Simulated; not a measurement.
The system is HfB.

```
Hf B
1.0
     0.00000    2.31000    2.31000
     2.31000    0.00000    2.31000
     2.31000    2.31000    0.00000
Hf B
1 1
Direct
  0.50000 0.50000 0.50000
  0.00000 0.00000 0.00000
```

```yaml
Program: an electronic-structure code
Task: relaxation of cell and atoms
Functional: RPBE
Potentials_or_basis: built-in PAW
Cutoff: "420 eV (not typed: the program's choice for these potentials)"
k_mesh: 10 × 10 × 10
Occupations: fermi-dirac, width 0.05 eV
Spin: no spin polarisation
```

At the start: volume 12.33 Å³/atom.

Problem. How do energy, volume and symmetry change on relaxing?

Solution. It ends after 7 steps and the volume is 14.41 Å³/atom (+16.9 %); space group Fm-3m (No. 225, to 0.05 Å).

The path:
```tsv
step	energy change (eV)	largest force (eV/Å)	volume (Å³)
1	0.0000	0.0000	24.65
2	-0.3777	0.0000	28.44
3	-0.3797	0.0000	28.73
4	-0.3797	0.0000	28.80
5	-0.3841	0.0000	28.80
6	-0.3841	0.0000	28.82
7	-0.3842	0.0000	28.82
```

Final structure:
```
Hf B
1.0
     0.00000    2.43333    2.43333
     2.43333    0.00000    2.43333
     2.43333    2.43333    0.00000
Hf B
1 1
Direct
  0.50000 0.50000 0.50000
  0.00000 0.00000 0.00000
```

Caveat: the volume moved by over 15 %; the plane-wave basis is chosen anew once the cell has moved, so the energies of steps on either side of that aren't comparable; the PAW data sets come from PBE, with cores solved anew for the run's functional, which leaves a small shift of forces and pressure.

Cost: the RPBE cell relaxation behind this (2 atoms in its input) took 5 s on 2 threads of Arm Neoverse V2, with a peak memory of 0.32 GiB. The command was `dft run input.yaml --threads 2 --pin off --max-ram 5632MiB --backend cpu --events-out ev --progress --plain --runs-dir out`. The host was shared with other jobs. The program was a development build.
